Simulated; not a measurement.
# Mo2N: element swaps in one structure, part 2 of 3

The structure type of Mo2N is kept and its elements are changed: Mo → W, N → P. Wanted are volume, gap and formation energy of each.

DFT r2SCAN, scalar-relativistic, plane waves, PAW. Earlier steps stand in the parts before.

**4. Coarse relaxation (PW2)**

Contents of input.yaml:

```yaml
crystal:
  lattice:
    - [1.570812068, 0.9069087703, 5.4431318446]
    - [-1.570812068, 0.9069087703, 5.4431318446]
    - [0.0, -1.8138175406, 5.4431318446]
  atoms:
    - { symbol: W, position: [0.2428328877, 0.2428328877, 0.2428328877] }
    - { symbol: W, position: [0.7571671123, 0.7571671123, 0.7571671123] }
    - { symbol: P, position: [0.0, 0.0, 0.0] }
basis:
  ecutwfc: 500
kpoints:
  mp_grid: { grid: [6, 6, 6] }
hamiltonian:
  xc: r2scan
scf:
  occupations: { method: gaussian, width: 0.1 }
output:
  forces: true
  stress: true
  eigenvalues: true
relax:
  adjacent_minimum: "off"
  f_tol: 0.05
  max_steps: 60
  cell: { stress_tol: 0.5 }
```

Started as:

```console
$ dft run input.yaml --threads 1 --pin off --max-ram 2560MiB --backend cpu --events-out ev --progress --plain --runs-dir out
```

The program printed:

```text
Warning: RAYON_NUM_THREADS=1 ignored (pool sized by the plan → 1); use --threads N
basis.fft_grid_basis auto: the FFT boxes are laid along the combinations [[1, 0, -1], [0, 1, -1], [0, 0, 1]] of the cell's own vectors, 3.142, 3.142 and 5.737 Å long. The dense box has 24×24×45 points. Along the cell's own vectors, as sized, it would have 45×45×45, 3.52 times as many. Of the 12 symmetry operations that the crystal satisfies within crystal.symmetry.tolerance (time reversal apart; of a slab, those that keep its plane) the dense box along the cell's own vectors carries 12, and the one as laid loses 8 of those. basis.fft_grid_basis: typed keeps the cell's own vectors: state it where this run's energies or levels are differenced outside the engine with another run's, or held beside a run that keeps those vectors.
Engine: dft, aarch64-unknown-linux-gnu
Pseudopotentials: kind: paw
Pseudopotential: W, paw, valence charge 14, recommended cutoff 500 eV (meta_gga), W.paw
Pseudopotential: P, paw, valence charge 5, recommended cutoff 500 eV (meta_gga), P.paw
Functional definition: r2SCAN
  parameter k0 = 0.174
  parameter k1 = 0.065
  parameter a1 = 4.9479
  exchange = r2scan_x(k0 = k0, k1 = k1, a1 = a1)
  correlation = r2scan_c
Crystal: 3 atoms, lattice volume = 46.525 Å³
Basis set: ecut = 500 eV, 1189 PW (Γ), FFT grids on a1−a3, a2−a3, a3, exchange–correlation on 96×96×180 points (64 copies of the dense FFT grid, shifted against one another)
Bands: 21, of which v1, the nominal top of the filled ones, is band 17 counted from 1 (16 counted from 0)
Symmetry: 12 space group operations
Space group: R-3m (ITA 166), of the structure as read, at distance tolerance 3.6e-5 Å
k-points: 32 of 216
Non-local potential: W, projectors of the file, l = 0: 3, l = 1: 2, l = 2: 2, l = 3: 1
Non-local potential: P, projectors of the file, l = 0: 2, l = 1: 2, l = 2: 2
PAW form: soft (Blöchl's): semilocal exchange-correlation on the pseudo side does not see the compensation charge
PAW frozen core: W, regenerated for the run's functional (the file was generated under x = pbe(κ = 0.804, μ = 0.2195149727645171), c = pbe(β = 0.06672455060314922))
PAW frozen core: P, regenerated for the run's functional (the file was generated under x = pbe(κ = 0.804, μ = 0.2195149727645171), c = pbe(β = 0.06672455060314922))
PAW one-centre angular grid: W, 590 points (default); XC on 160 Gauss nodes
PAW one-centre angular grid: P, 302 points (default); XC on 160 Gauss nodes
Initial density: superposition of atomic densities (neutral atoms: chi_scale 0, normalization atom), corrected by the library's trained network
Initial wavefunctions: pseudopotential atomic-orbital guess
Functional: x = r2scan, c = r2scan; τ floored in thin density (d = 2e-4 eV/Å³)
SCF iter   1: F=—  HF=-21552.301017 eV  |F-HF|=—  |Δ(HF+E_count)|=         —  Δρ=1.27e-2  dr2=1.40e-1  dr2_τ=1.08e-1  ethr=1.77e-3  ⟨swp⟩=5.7  Hψ=3403  notcnv=0
preconditioner: auto → Kerker (q_TF=auto, 2.576 Å⁻¹)  [metal: Δε(μ)=0.052 eV  Ē_g=6.888 eV  σ=0.100 eV  W_gap=0.28  n_scr=16 (ndim 8)  ℏωp=22.4 eV  f_vac=0.000  D(μ)=1.31/eV (n_scr^D=2)]
SCF iter   2: F=—  HF=-21552.378658 eV  |F-HF|=—  |Δ(HF+E_count)|=   7.76e-2  Δρ=7.90e-3  dr2=4.81e-2  dr2_τ=9.78e-4  ethr=4.24e-4  ⟨swp⟩=2.6  Hψ=1227  notcnv=0  defer=11
SCF iter   3: F=—  HF=-21552.381513 eV  |F-HF|=—  |Δ(HF+E_count)|=   2.85e-3  Δρ=1.51e-3  dr2=2.90e-3  dr2_τ=1.26e-4  ethr=1.46e-4  ⟨swp⟩=2.0  Hψ=914  notcnv=0  defer=11
SCF iter   4: F=—  HF=-21552.381415 eV  |F-HF|=—  |Δ(HF+E_count)|=   9.72e-5  Δρ=4.17e-4  dr2=8.85e-5  dr2_τ=2.78e-6  ethr=8.80e-6  ⟨swp⟩=2.0  Hψ=930  notcnv=0  defer=11
SCF iter   5: F=—  HF=-21552.381461 eV  |F-HF|=—  |Δ(HF+E_count)|=   4.56e-5  Δρ=1.10e-4  dr2=5.52e-6  dr2_τ=5.48e-7  ethr=2.68e-7  ⟨swp⟩=2.0  Hψ=951  notcnv=0  defer=11
SCF iter   6: F=—  HF=-21552.381469 eV  |F-HF|=—  |Δ(HF+E_count)|=   7.65e-6  Δρ=2.67e-5  dr2=2.56e-7  dr2_τ=6.40e-9  ethr=1.67e-8  ⟨swp⟩=2.1  Hψ=1089  notcnv=0  defer=11
SCF iter   7: F=-21552.381469 eV  HF=-21552.381469 eV  |F-HF|=3.18e-8  |Δ(HF+E_count)|=   6.02e-7  Δρ=7.15e-6  dr2=2.31e-8  dr2_τ=2.03e-9  ethr=3.03e-10  ⟨swp⟩=8.5  Hψ=3270  notcnv=0
SCF 1 converged in 7 iterations: F = -21552.381469 eV  dr2 = 2.31e-8
relax step   1: F+E_penalty+E_count = -21552.38146924 eV  Δ(F+E_penalty+E_count) = +0.000e0 eV  max|allowed force component| = 2.703e0 eV/Å  Δτ_max = 0.0000 Å  P = +1.480 GPa  Ω = 46.525 Å³  (7 SCF iters, dr2 threshold 1.00e-7 eV, accepted)
Crystal: 3 atoms, lattice volume = 43.461 Å³
Basis set: ecut = 500 eV, 1105 PW (Γ), FFT grids on a1−a3, a2−a3, a3, exchange–correlation on 96×96×180 points (64 copies of the dense FFT grid, shifted against one another)
Initial density: handed on by an earlier stage of this run
Initial wavefunctions: those handed on with the density
iter 1 solved again at ethr=1.71e-3 eV; its pass at ethr=3.10e-3 eV (dr2=5.64e-1 eV) is discarded
SCF iter   1: F=—  HF=-21552.124358 eV  |F-HF|=—  |Δ(HF+E_count)|=         —  Δρ=2.45e-2  dr2=5.72e-1  dr2_τ=7.38e0  ethr=1.71e-3  ⟨swp⟩=1.0  Hψ=4436  notcnv=0
preconditioner: auto → Kerker (q_TF=auto, 2.606 Å⁻¹)  [metal: Δε(μ)=0.009 eV  Ē_g=7.143 eV  σ=0.100 eV  W_gap=0.05  n_scr=16 (ndim 8)  ℏωp=23.2 eV  f_vac=0.000  D(μ)=2.65/eV (n_scr^D=28)]
SCF iter   2: F=—  HF=-21552.789848 eV  |F-HF|=—  |Δ(HF+E_count)|=   6.65e-1  Δρ=1.59e-2  dr2=2.19e-1  dr2_τ=2.31e-3  ethr=1.71e-3  ⟨swp⟩=2.7  Hψ=1223  notcnv=0
SCF iter   3: F=—  HF=-21552.762445 eV  |F-HF|=—  |Δ(HF+E_count)|=   2.74e-2  Δρ=3.87e-3  dr2=5.85e-3  dr2_τ=2.95e-3  ethr=6.65e-4  ⟨swp⟩=2.1  Hψ=1085  notcnv=0  defer=5
SCF iter   4: F=—  HF=-21552.762061 eV  |F-HF|=—  |Δ(HF+E_count)|=   3.84e-4  Δρ=1.73e-3  dr2=1.44e-3  dr2_τ=9.75e-5  ethr=1.77e-5  ⟨swp⟩=2.4  Hψ=1063  notcnv=0  defer=5
SCF iter   5: F=—  HF=-21552.762095 eV  |F-HF|=—  |Δ(HF+E_count)|=   3.34e-5  Δρ=4.89e-4  dr2=1.04e-4  dr2_τ=2.57e-6  ethr=4.37e-6  ⟨swp⟩=2.0  Hψ=942  notcnv=0  defer=5
SCF iter   6: F=—  HF=-21552.762115 eV  |F-HF|=—  |Δ(HF+E_count)|=   2.05e-5  Δρ=8.09e-5  dr2=3.07e-6  dr2_τ=4.09e-7  ethr=3.15e-7  ⟨swp⟩=2.0  Hψ=959  notcnv=0  defer=5
SCF iter   7: F=-21552.762118 eV  HF=-21552.762118 eV  |F-HF|=5.12e-8  |Δ(HF+E_count)|=   2.55e-6  Δρ=2.00e-5  dr2=1.36e-7  dr2_τ=8.72e-9  ethr=9.09e-10  ⟨swp⟩=7.6  Hψ=3420  notcnv=0
SCF 2 converged in 7 iterations: F = -21552.762118 eV  dr2 = 1.36e-7
relax step   2: F+E_penalty+E_count = -21552.76211762 eV  Δ(F+E_penalty+E_count) = -3.806e-1 eV  max|allowed force component| = 1.958e-1 eV/Å  Δτ_max = 0.1752 Å  P = +15.785 GPa  Ω = 43.461 Å³  energy of the carried Pulay correction = +1.551e-3 eV  (7 SCF iters, dr2 threshold 3.00e-7 eV, accepted)
Crystal: 3 atoms, lattice volume = 46.817 Å³
iter 1 solved again at ethr=6.07e-5 eV; its pass at ethr=3.10e-3 eV (dr2=2.00e-2 eV) is discarded
SCF iter   1: F=—  HF=-21552.664742 eV  |F-HF|=—  |Δ(HF+E_count)|=         —  Δρ=7.65e-3  dr2=2.06e-2  dr2_τ=3.63e-1  ethr=6.07e-5  ⟨swp⟩=1.7  Hψ=4144  notcnv=0
preconditioner: auto → none  [insulator: Δε(μ)=0.104 eV  Ē_g=6.684 eV  σ=0.100 eV  W_gap=0.51  n_scr=16 (ndim 8)  ℏωp=22.4 eV  f_vac=0.000  D(μ)=2.10/eV (n_scr^D=22)  ε∞_Penn≈12.2]
SCF iter   2: F=—  HF=-21552.949613 eV  |F-HF|=—  |Δ(HF+E_count)|=   2.85e-1  Δρ=4.02e-3  dr2=6.20e-3  dr2_τ=5.65e-4  ethr=6.07e-5  ⟨swp⟩=2.0  Hψ=1289  notcnv=0
SCF iter   3: F=—  HF=-21552.949823 eV  |F-HF|=—  |Δ(HF+E_count)|=   2.10e-4  Δρ=1.87e-3  dr2=1.14e-3  dr2_τ=8.21e-5  ethr=1.88e-5  ⟨swp⟩=2.0  Hψ=948  notcnv=0
SCF iter   4: F=—  HF=-21552.950786 eV  |F-HF|=—  |Δ(HF+E_count)|=   9.63e-4  Δρ=1.22e-3  dr2=2.73e-3  dr2_τ=6.35e-5  ethr=3.44e-6  ⟨swp⟩=2.6  Hψ=1181  notcnv=0
SCF iter   5: F=—  HF=-21552.950271 eV  |F-HF|=—  |Δ(HF+E_count)|=   5.14e-4  Δρ=4.14e-4  dr2=4.89e-5  dr2_τ=6.07e-6  ethr=3.44e-6  ⟨swp⟩=2.0  Hψ=945  notcnv=0
SCF iter   6: F=—  HF=-21552.950291 eV  |F-HF|=—  |Δ(HF+E_count)|=   1.98e-5  Δρ=1.19e-4  dr2=2.46e-6  dr2_τ=6.04e-7  ethr=1.48e-7  ⟨swp⟩=2.0  Hψ=952  notcnv=0
SCF iter   7: F=-21552.950294 eV  HF=-21552.950294 eV  |F-HF|=2.01e-8  |Δ(HF+E_count)|=   2.53e-6  Δρ=1.75e-5  dr2=1.07e-7  dr2_τ=5.29e-9  ethr=9.09e-10  ⟨swp⟩=4.5  Hψ=3227  notcnv=0
SCF 3 converged in 7 iterations: F = -21552.950294 eV  dr2 = 1.07e-7
relax step   3: F+E_penalty+E_count = -21552.95029368 eV  Δ(F+E_penalty+E_count) = -1.882e-1 eV  max|allowed force component| = 1.310e-1 eV/Å  Δτ_max = 0.0177 Å  P = -6.110 GPa  Ω = 46.817 Å³  energy of the carried Pulay correction = -1.423e-4 eV  (7 SCF iters, dr2 threshold 3.00e-7 eV, accepted)
Crystal: 3 atoms, lattice volume = 45.306 Å³
Basis set: ecut = 500 eV, 1161 PW (Γ), FFT grids on a1−a3, a2−a3, a3, exchange–correlation on 96×96×180 points (64 copies of the dense FFT grid, shifted against one another)
iter 1 solved again at ethr=1.97e-4 eV; its pass at ethr=3.10e-3 eV (dr2=6.51e-2 eV) is discarded
SCF iter   1: F=—  HF=-21552.746896 eV  |F-HF|=—  |Δ(HF+E_count)|=         —  Δρ=1.04e-2  dr2=6.62e-2  dr2_τ=7.35e-1  ethr=1.97e-4  ⟨swp⟩=1.0  Hψ=4462  notcnv=0
preconditioner: auto → Kerker (q_TF=auto, 2.588 Å⁻¹)  [metal: Δε(μ)=0.034 eV  Ē_g=6.803 eV  σ=0.100 eV  W_gap=0.19  n_scr=16 (ndim 8)  ℏωp=22.7 eV  f_vac=0.000  D(μ)=2.47/eV (n_scr^D=28)]
SCF iter   2: F=—  HF=-21553.067087 eV  |F-HF|=—  |Δ(HF+E_count)|=   3.20e-1  Δρ=5.78e-3  dr2=1.21e-2  dr2_τ=7.99e-4  ethr=1.97e-4  ⟨swp⟩=2.0  Hψ=1280  notcnv=0
SCF iter   3: F=—  HF=-21553.069550 eV  |F-HF|=—  |Δ(HF+E_count)|=   2.46e-3  Δρ=2.30e-3  dr2=1.32e-3  dr2_τ=2.33e-4  ethr=3.68e-5  ⟨swp⟩=2.3  Hψ=899  notcnv=0
SCF iter   4: F=—  HF=-21553.070491 eV  |F-HF|=—  |Δ(HF+E_count)|=   9.40e-4  Δρ=5.72e-4  dr2=9.93e-5  dr2_τ=1.54e-5  ethr=4.00e-6  ⟨swp⟩=2.1  Hψ=952  notcnv=0
SCF iter   5: F=—  HF=-21553.070577 eV  |F-HF|=—  |Δ(HF+E_count)|=   8.59e-5  Δρ=1.14e-4  dr2=7.67e-6  dr2_τ=2.44e-7  ethr=3.01e-7  ⟨swp⟩=2.3  Hψ=1045  notcnv=0
SCF iter   6: F=—  HF=-21553.070578 eV  |F-HF|=—  |Δ(HF+E_count)|=   1.64e-6  Δρ=3.40e-5  dr2=6.94e-7  dr2_τ=3.03e-8  ethr=2.32e-8  ⟨swp⟩=2.0  Hψ=952  notcnv=0
SCF iter   7: F=-21553.070578 eV  HF=-21553.070578 eV  |F-HF|=1.75e-8  |Δ(HF+E_count)|=   1.45e-8  Δρ=1.18e-5  dr2=6.81e-8  dr2_τ=2.12e-9  ethr=9.09e-10  ⟨swp⟩=5.7  Hψ=2858  notcnv=0
SCF 4 converged in 7 iterations: F = -21553.070578 eV  dr2 = 6.81e-8
relax step   4: F+E_penalty+E_count = -21553.07057831 eV  Δ(F+E_penalty+E_count) = -1.203e-1 eV  max|allowed force component| = 3.121e-2 eV/Å  Δτ_max = 0.0425 Å  P = -1.359 GPa  Ω = 45.306 Å³  energy of the carried Pulay correction = +6.046e-4 eV  (7 SCF iters, dr2 threshold 3.00e-7 eV, accepted)
Crystal: 3 atoms, lattice volume = 45.025 Å³
Basis set: ecut = 500 eV, 1155 PW (Γ), FFT grids on a1−a3, a2−a3, a3, exchange–correlation on 96×96×180 points (64 copies of the dense FFT grid, shifted against one another)
iter 1 solved again at ethr=7.28e-7 eV; its pass at ethr=3.10e-3 eV (dr2=2.40e-4 eV) is discarded
SCF iter   1: F=—  HF=-21553.069739 eV  |F-HF|=—  |Δ(HF+E_count)|=         —  Δρ=8.01e-4  dr2=2.32e-4  dr2_τ=3.29e-3  ethr=7.28e-7  ⟨swp⟩=2.3  Hψ=3740  notcnv=0
preconditioner: auto → Kerker (q_TF=auto, 2.591 Å⁻¹)  [metal: Δε(μ)=0.042 eV  Ē_g=6.873 eV  σ=0.100 eV  W_gap=0.23  n_scr=16 (ndim 8)  ℏωp=22.8 eV  f_vac=0.000  D(μ)=2.05/eV (n_scr^D=22)]
SCF iter   2: F=—  HF=-21553.072172 eV  |F-HF|=—  |Δ(HF+E_count)|=   2.43e-3  Δρ=4.74e-4  dr2=4.95e-5  dr2_τ=4.78e-6  ethr=7.03e-7  ⟨swp⟩=2.0  Hψ=1153  notcnv=0
SCF iter   3: F=—  HF=-21553.072186 eV  |F-HF|=—  |Δ(HF+E_count)|=   1.42e-5  Δρ=2.08e-4  dr2=1.06e-5  dr2_τ=7.25e-7  ethr=1.50e-7  ⟨swp⟩=2.1  Hψ=952  notcnv=0
SCF iter   4: F=—  HF=-21553.072190 eV  |F-HF|=—  |Δ(HF+E_count)|=   3.73e-6  Δρ=3.09e-5  dr2=4.52e-7  dr2_τ=2.36e-8  ethr=3.22e-8  ⟨swp⟩=2.4  Hψ=1059  notcnv=0
SCF iter   5: F=-21553.072190 eV  HF=-21553.072190 eV  |F-HF|=2.30e-8  |Δ(HF+E_count)|=   5.87e-8  Δρ=1.19e-5  dr2=7.47e-8  dr2_τ=2.83e-9  ethr=9.09e-10  ⟨swp⟩=5.2  Hψ=2711  notcnv=0
SCF 5 converged in 5 iterations: F = -21553.072190 eV  dr2 = 7.47e-8
relax step   5: F+E_penalty+E_count = -21553.07218999 eV  Δ(F+E_penalty+E_count) = -1.612e-3 eV  max|allowed force component| = 2.269e-2 eV/Å  Δτ_max = 0.0023 Å  P = +0.062 GPa  Ω = 45.025 Å³  energy of the carried Pulay correction = +7.463e-4 eV  (5 SCF iters, dr2 threshold 3.00e-7 eV, accepted)
Initial wavefunctions: pseudopotential atomic-orbital guess (no wavefunctions were taken with the density)
iter 1 solved again at ethr=6.25e-8 eV; its pass at ethr=3.10e-3 eV (dr2=2.06e-5 eV) is discarded
SCF iter   1: F=—  HF=-21553.071598 eV  |F-HF|=—  |Δ(HF+E_count)|=         —  Δρ=2.10e-4  dr2=2.05e-6  dr2_τ=2.53e-5  ethr=6.25e-8  ⟨swp⟩=3.0  Hψ=5061  notcnv=0
preconditioner: auto → Kerker (q_TF=auto, 2.591 Å⁻¹)  [metal: Δε(μ)=0.050 eV  Ē_g=6.873 eV  σ=0.100 eV  W_gap=0.28  n_scr=16 (ndim 8)  ℏωp=22.8 eV  f_vac=0.000  D(μ)=2.04/eV (n_scr^D=22)]
SCF iter   2: F=—  HF=-21553.071603 eV  |F-HF|=—  |Δ(HF+E_count)|=   5.38e-6  Δρ=1.10e-4  dr2=6.00e-7  dr2_τ=9.62e-7  ethr=6.22e-9  ⟨swp⟩=2.5  Hψ=1158  notcnv=0
SCF iter   3: F=—  HF=-21553.071605 eV  |F-HF|=—  |Δ(HF+E_count)|=   2.13e-6  Δρ=5.09e-6  dr2=3.17e-9  dr2_τ=4.30e-9  ethr=1.82e-9  ⟨swp⟩=2.3  Hψ=1036  notcnv=0
SCF iter   4: F=-21553.071605 eV  HF=-21553.071605 eV  |F-HF|=4.77e-10  |Δ(HF+E_count)|=   7.99e-9  Δρ=1.29e-6  dr2=5.56e-10  dr2_τ=9.66e-11  ethr=9.09e-12  ⟨swp⟩=5.3  Hψ=2588  notcnv=0
SCF 6 converged in 4 iterations: F = -21553.071605 eV  dr2 = 5.56e-10
relax step   6: F+E_penalty+E_count = -21553.07160539 eV  Δ(F+E_penalty+E_count) = +5.846e-4 eV  max|allowed force component| = 2.285e-2 eV/Å  Δτ_max = 0.0000 Å  P = +0.051 GPa  Ω = 45.025 Å³  stress off target by 4.11e-1 GPa  SCF on the basis re-selected at this cell (its energy is not comparable with the rows above)  (4 SCF iters)
basis re-selected at this cell: Δ(F+E_penalty+E_count) = +5.846e-4 eV, ΔP = -0.012 GPa vs the last step (what re-selecting the basis moved, of the pressure what is left beyond the Pulay correction that the steps carried, after the strain that the cell walked since its last selection, with what the two solves' SCF thresholds leave and, on support functions, any second-order correction that the steps lacked; it is no measure of the basis error at this ecutwfc). This SCF's stress stands 4.11e-1 GPa from its target on what of the cell is left free (relax.cell.stress_tol is 5.00e-1 GPa) and its largest allowed force component is 2.28e-2 eV/Å (relax.f_tol is 5.00e-2 eV/Å): within both
SCF converged after 4 iterations
Free energy (F): -21553.071605 eV
Harris-Foulkes:  -21553.071605 eV  (|F-HF|=4.77e-10)
Internal energy: -21553.061388 eV  (E = F + TS)
E sigma→0 (E₀):  -21553.066497 eV
Entropy (-TS):   -0.010218 eV (-3.406 meV/atom)
Fermi energy:    19.180618 eV
--- Per-component energies (eV) ---
  E_band       = -214.261051
  E_kinetic    = 977.319356
  E_local      = -1567.216504  (includes V_loc(G=0)·N_el)
  E_nonlocal   = 37.343420
  E_hartree    = 585.447893
  E_xc         = -557.973657
  E_vxc        = -587.689606  (∫ρ·V_xc dr)
  E_paw        = -17762.768229  (= ΣΔE_a)
  E_vpaw       = -275.118872  (= ΣTr[D̂ρ^β])
  E_aug_tail   = -0.000102  (compensation charges beyond the density's cutoff)
  E_vtau       = 30.205243  (kinetic-family band-sum trace: ∫τ·v_τ [+ j·A + Jᵃ·Aᵃ] dr)
  E_ewald      = -3263.946826
  E_core_change = -1.266740  (= ΣΔE_core)
  E_smearing   = -0.010218  (= −TS)
  E_closure    = 0.000000  (closes the sum)
  Σ components = -21553.071605   (vs F -21553.071605, Δ=0.00e0)
--- Forces (eV/Å), atoms counted from 1 ---
  atom   1  W      0.00000000     0.00000000     0.02284693
  atom   2  W     -0.00000000    -0.00000000    -0.02284693
  atom   3  P     -0.00000000    -0.00000000     0.00000000
  max |Σ_I F_I| component: 4.63e-18 eV/Å
--- Stress (GPa, compression-positive) ---
       -0.129704       0.000000      -0.000000
        0.000000      -0.129704      -0.000000
       -0.000000      -0.000000       0.411460
  P = ⅓ Tr σ = 0.0507 GPa (0.507 kbar)
--- Band table (eV; the first three rows and the last of 32) ---
  k-point 0: bands = ["-56.4181", "-56.3227", "-20.4499", "-19.8362", "-19.8362", "-19.6753", "-19.6753", "-19.6625", "4.5681", "11.4891", "13.2114", "17.2004", "17.2004", "17.3589", "18.1202", "18.1202", "19.0375", "20.1706", "20.1706", "21.8285", "21.8285"]
  k-point 1: bands = ["-56.4030", "-56.3188", "-20.4041", "-20.0253", "-19.8826", "-19.8041", "-19.6966", "-19.6358", "5.1630", "12.0645", "13.7439", "15.9984", "16.7267", "17.4762", "17.9017", "18.3837", "18.5128", "19.5307", "20.2078", "21.4022", "22.7372"]
  k-point 2: bands = ["-56.3692", "-56.3143", "-20.3842", "-20.3183", "-19.9701", "-19.9581", "-19.7431", "-19.6822", "6.6642", "12.8558", "13.2855", "14.5326", "16.0006", "17.3335", "17.4569", "18.2172", "18.5526", "20.1465", "21.7516", "21.9759", "23.9625"]
  k-point 31: bands = ["-56.4177", "-56.3232", "-20.4148", "-19.8349", "-19.8349", "-19.7026", "-19.6766", "-19.6766", "4.9493", "9.8846", "14.0237", "17.9396", "17.9396", "18.0449", "18.0449", "18.2289", "19.0364", "19.0364", "19.2418", "21.4908", "21.4908"]
--- Relaxed structure (5 steps of the walk, 5 accepted, 1 SCFs on fresh bases) ---
  F+E_penalty+E_count = -21553.07160539 eV   max|allowed force component| = 2.285e-2 eV/Å   (the final SCF, on the basis selected at the relaxed cell)
  cell:  # Å, volume = 45.0253 Å³
    - [1.5092485902234838, 0.871365079839592, 5.706161965247148]
    - [-1.5092485902234838, 0.871365079839592, 5.706161965247148]
    - [-1.541116210114691e-34, -1.7427301596791833, 5.706161965247148]
  atoms:
    - { symbol: W, position: [0.22856216510454272, 0.22856216510454272, 0.2285621651045427] }
    - { symbol: W, position: [0.7714378348954574, 0.7714378348954574, 0.7714378348954574] }
    - { symbol: P, position: [-3.541105716142657e-19, -3.541105716142655e-19, -3.541105716142662e-19] }
```

It took 25 s on 1 thread of Arm Neoverse V2, shared host; peak memory 0.45 GiB.

The steps of the relaxation:

| step | E - E(step 1) (eV/cell) | largest force component (eV/Å) | pressure (GPa) | volume (Å³) |
| --- | --- | --- | --- | --- |
| 1 | 0.0000 | 2.7026 | 1.48 | 46.53 |
| 2 | -0.3806 | 0.1958 | 15.78 | 43.46 |
| 3 | -0.5688 | 0.1310 | -6.11 | 46.82 |
| 4 | -0.6891 | 0.0312 | -1.36 | 45.31 |
| 5 | -0.6907 | 0.0227 | 0.06 | 45.03 |
| 6 | -0.6901 | 0.0228 | 0.05 | 45.03 |

Step 1 is the start. Step 6 repeats the geometry before it on a plane-wave basis chosen anew for that cell, so its energy need not be comparable with the rows above.

Lengths and angles in the start's conventional setting:

|  | before | after | change |
| --- | --- | --- | --- |
| a (Å) | 3.142 | 3.018 | -3.9 % |
| b (Å) | 3.142 | 3.018 | -3.9 % |
| c (Å) | 16.329 | 17.118 | +4.8 % |
| volume (Å³/atom) | 15.51 | 15.01 | -3.2 % |
| shortest distance (Å) | 2.340 | 2.501 | +6.9 % |
| space group (0.01 Å) | R-3m | R-3m | same |

The run keeps the 12 symmetry operations of the start, so it could not have lowered the symmetry.

(Part 2 of 3 ends here.)
